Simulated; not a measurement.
# Au: energies, forces and stress near the listed structure

A set of self-consistent runs on Au under further strains and shifts, swapped elements, to map its energy surface near the listed cell.

Computed with an electronic-structure code (DFT PBEsol, scalar-relativistic, plane waves, PAW, unless a step's input says otherwise).

1 further run of the same task is left out (set aside as unsound or not needed).

## 1. Starting point

The structure is hexagonal, space group P6_3/mmc (No. 194). The conventional cell has a = 2.900 Å, b = 2.900 Å, c = 4.880 Å, α = 90.00°, β = 90.00°, γ = 120.00°. Au (site symmetry -6m2) is surrounded by 12 Au at 2.90 to 2.96 Å.

Coordinates:

```
Au
1.0
     2.90000    0.00000    0.00000
    -1.45000    2.51147    0.00000
     0.00000    0.00000    4.88000
Au
2
Cartesian
  0.0000 1.6743 3.6600
  1.4500 0.8372 1.2200
```

The structure comes from the Crystallography Open Database.

## 2. A change within the space group

The change: strain xx, yy, zz, yz, xz, xy = -2.4, -2.4, +6.6, +0.0, +0.0, +0.0 %.

File input.yaml:

```yaml
crystal:
  lattice:
    - [2.8312684481, 0.0, 0.0]
    - [-1.415634224, 2.451950401, 0.0]
    - [0.0, 0.0, 5.203544]
  atoms:
    - { symbol: Au, position: [0.3333333333, 0.6666666667, 0.75] }
    - { symbol: Au, position: [0.6666666667, 0.3333333333, 0.25] }
basis:
  ecutwfc: 420
kpoints:
  mp_grid: { grid: [18, 18, 10] }
hamiltonian:
  xc: pbesol
scf:
  occupations: { method: gaussian, width: 0.1 }
output:
  forces: true
  stress: true
  eigenvalues: true
```

Log, shortened:

```text
Warning: RAYON_NUM_THREADS=1 ignored (pool sized by the plan → 1); use --threads N
[...]
Pseudopotentials: kind: paw
Pseudopotential: Au, paw, valence charge 19, recommended cutoff 420 eV (normal), Au.paw
Functional definition: PBEsol
[...]
Crystal: 2 atoms, lattice volume = 36.124 Å³
Basis set: ecut = 420 eV, 701 PW (Γ), exchange–correlation on 40×40×72 points (8 copies of the dense FFT grid, shifted against one another)
Bands: 23, of which v1, the nominal top of the filled ones, is band 19 counted from 1 (18 counted from 0)
Symmetry: 24 space group operations
Space group: P63/mmc (ITA 194), of the structure as read, at distance tolerance 3.3e-5 Å
k-points: 222 of 3240
[...]
SCF iter   1: F=—  HF=-26014.101476 eV  |F-HF|=—  |Δ(HF+E_count)|=         —  Δρ=6.85e-3  dr2=1.66e-2  ethr=1.77e-3  ⟨swp⟩=4.6  Hψ=18985  notcnv=0
[...]
SCF iter   6: F=-26014.097616 eV  HF=-26014.097616 eV  |F-HF|=1.89e-9  |Δ(HF+E_count)|=   8.73e-8  Δρ=6.12e-6  dr2=1.18e-8  ethr=2.63e-10  ⟨swp⟩=5.2  Hψ=19150  notcnv=0
[...]
SCF converged after 6 iterations
Free energy (F): -26014.097616 eV
[...]
E sigma→0 (E₀):  -26014.096876 eV
Entropy (-TS):   -0.001480 eV (-0.740 meV/atom)
Fermi energy:    18.990435 eV
[...]
--- Forces (eV/Å), atoms counted from 1 ---
  atom   1  Au     0.00000000    -0.00000000     0.00000000
  atom   2  Au    -0.00000000     0.00000000     0.00000000
[...]
--- Stress (GPa, compression-positive) ---
       -5.105483       0.000000       0.000000
        0.000000      -5.105483       0.000000
        0.000000       0.000000      -9.611025
  P = ⅓ Tr σ = -6.6073 GPa (-66.073 kbar)
--- Band table (eV; the first three rows and the last of 222) ---
  k-point 0: bands = ["-86.4382", "-86.4339", "-37.8355", "-37.7672", "-37.7672", "-37.7552", "-37.7552", "-37.7241", "9.5220", "11.5949", "13.8781", "14.5198", "14.5198", "14.7106", "14.7106", "15.9211", "15.9211", "16.7856", "16.7856", "17.4254", "20.2488", "32.6569", "33.9037"]
[...]
```

Wall time 8.4 s (1 thread of an Arm CPU, shared host); peak memory 0.39 GiB.

## 3. Substitution of an element, cell strained: Au → Re, first probe

The change: Re takes all sites of Au, and lengths are scaled by 1.066 as a first guess of the size; strain xx, yy, zz, yz, xz, xy = +1.3, +1.3, +1.3, +0.0, +0.0, +0.0 %.

File input.yaml:

```yaml
crystal:
  lattice:
    - [3.1306517031, 0.0, 0.0]
    - [-1.5653258515, 2.7112239053, 0.0]
    - [0.0, 0.0, 5.2681340294]
  atoms:
    - { symbol: Re, position: [0.3333333333, 0.6666666667, 0.75] }
    - { symbol: Re, position: [0.6666666667, 0.3333333333, 0.25] }
basis:
  ecutwfc: 420
kpoints:
  mp_grid: { grid: [6, 6, 4] }
hamiltonian:
  xc: pbesol
scf:
  occupations: { method: gaussian, width: 0.1 }
output:
  forces: true
  stress: true
  eigenvalues: true
```

Log, shortened:

```text
[...]
SCF converged after 6 iterations
Free energy (F): -21469.938395 eV
[...]
E sigma→0 (E₀):  -21469.933212 eV
Entropy (-TS):   -0.010365 eV (-5.183 meV/atom)
Fermi energy:    14.165896 eV
[...]
--- Forces (eV/Å), atoms counted from 1 ---
  atom   1  Re    -0.00000000     0.00000000    -0.00000000
  atom   2  Re     0.00000000    -0.00000000     0.00000000
[...]
--- Stress (GPa, compression-positive) ---
      -60.776953      -0.000000       0.000000
        0.000000     -60.776953      -0.000000
        0.000000      -0.000000     -63.255533
  P = ⅓ Tr σ = -61.6031 GPa (-616.031 kbar)
--- Band table (eV; the first three rows and the last of 21) ---
  k-point 0: bands = ["-65.9695", "-65.9563", "-27.8587", "-27.6154", "-27.5618", "-27.5618", "-27.5286", "-27.5286", "6.8957", "9.8224", "12.9848", "13.3495", "13.3495", "13.7126", "13.7126", "14.1992", "14.4149", "14.4149", "15.9086"]
[...]
```

It took 1.2 s on 1 thread of an Arm CPU, shared host; peak memory 0.28 GiB.

## 4. Substitution of an element, cell strained: Au → Re

input.yaml: that of step 3 with these lines changed.

```diff
@@ -11,3 +11,3 @@
 kpoints:
-  mp_grid: { grid: [6, 6, 4] }
+  mp_grid: { grid: [15, 15, 8] }
 hamiltonian:
@@ -20 +20,2 @@
   eigenvalues: true
+  populations: true
```

Log, shortened:

```text
Warning: RAYON_NUM_THREADS=1 ignored (pool sized by the plan → 1); use --threads N
[...]
[... 1 set-up line as earlier in the session ...]
Pseudopotential: Re, paw, valence charge 15, recommended cutoff 420 eV (normal), Re.paw
[... 1 set-up line as earlier in the session ...]
[...]
Crystal: 2 atoms, lattice volume = 44.715 Å³
Basis set: ecut = 420 eV, 881 PW (Γ), exchange–correlation on 48×48×72 points (8 copies of the dense FFT grid, shifted against one another)
Bands: 19, of which v1, the nominal top of the filled ones, is band 15 counted from 1 (14 counted from 0)
[... 1 set-up line as earlier in the session ...]
Space group: P63/mmc (ITA 194), of the structure as read, at distance tolerance 3.5e-5 Å
k-points: 135 of 1800
[...]
SCF iter   1: F=—  HF=-21469.921531 eV  |F-HF|=—  |Δ(HF+E_count)|=         —  Δρ=5.44e-3  dr2=8.28e-3  ethr=1.77e-3  ⟨swp⟩=4.6  Hψ=10299  notcnv=0
[...]
SCF iter   6: F=-21469.921450 eV  HF=-21469.921450 eV  |F-HF|=4.33e-10  |Δ(HF+E_count)|=   2.63e-9  Δρ=2.95e-6  dr2=3.51e-9  ethr=3.33e-10  ⟨swp⟩=4.1  Hψ=8112  notcnv=0
[...]
SCF converged after 6 iterations
Free energy (F): -21469.921450 eV
[...]
E sigma→0 (E₀):  -21469.915085 eV
Entropy (-TS):   -0.012730 eV (-6.365 meV/atom)
Fermi energy:    14.154019 eV
[...]
--- Forces (eV/Å), atoms counted from 1 ---
  atom   1  Re    -0.00000000     0.00000000     0.00000000
  atom   2  Re     0.00000000    -0.00000000    -0.00000000
[...]
--- Stress (GPa, compression-positive) ---
      -60.500049      -0.000000       0.000000
       -0.000000     -60.500049      -0.000000
        0.000000      -0.000000     -63.872516
  P = ⅓ Tr σ = -61.6242 GPa (-616.242 kbar)
--- Band table (eV; the first three rows and the last of 135) ---
  k-point 0: bands = ["-65.9825", "-65.9693", "-27.8566", "-27.6135", "-27.5806", "-27.5806", "-27.5475", "-27.5475", "6.8945", "9.8113", "12.9824", "13.3330", "13.3330", "13.6950", "13.6950", "14.2072", "14.4150", "14.4150", "15.9076"]
[...]
--- Löwdin populations: 2 sites ---
  site symbol       q [e]
     0     Re     14.8056
     1     Re     14.8056
  spilling = 0.012963 (of n_electrons = 30.000000)
```

It took 6.4 s on 1 thread of an Arm CPU, shared host; peak memory 0.35 GiB.

By site:

```csv
atom,Löwdin electrons
Re1,14.81
Re2,14.81
```

The Löwdin counts miss 0.39 of the 30 electrons, which the atomic orbitals do not span, so they are no charges.

## 5. Summary of results

| step | case | energy (meV/atom) | pressure (GPa) | largest force (eV/Å) | gap on the mesh (eV) |
| --- | --- | --- | --- | --- | --- |
| 2 | a change within the space group | +0.0 | -6.6 | 0.00 | 0.00 |
| 4 | substitution of an element, cell strained: Au → Re | n/a | -61.6 | 0.00 | 0.00 |

Energies are counted from step 2, with the smearing taken to zero. Other atoms or functionals have another zero of energy (n/a). A gap of 0.00 means none on the mesh at this level.

In words: The runs treat Au, Re without spin-orbit coupling.
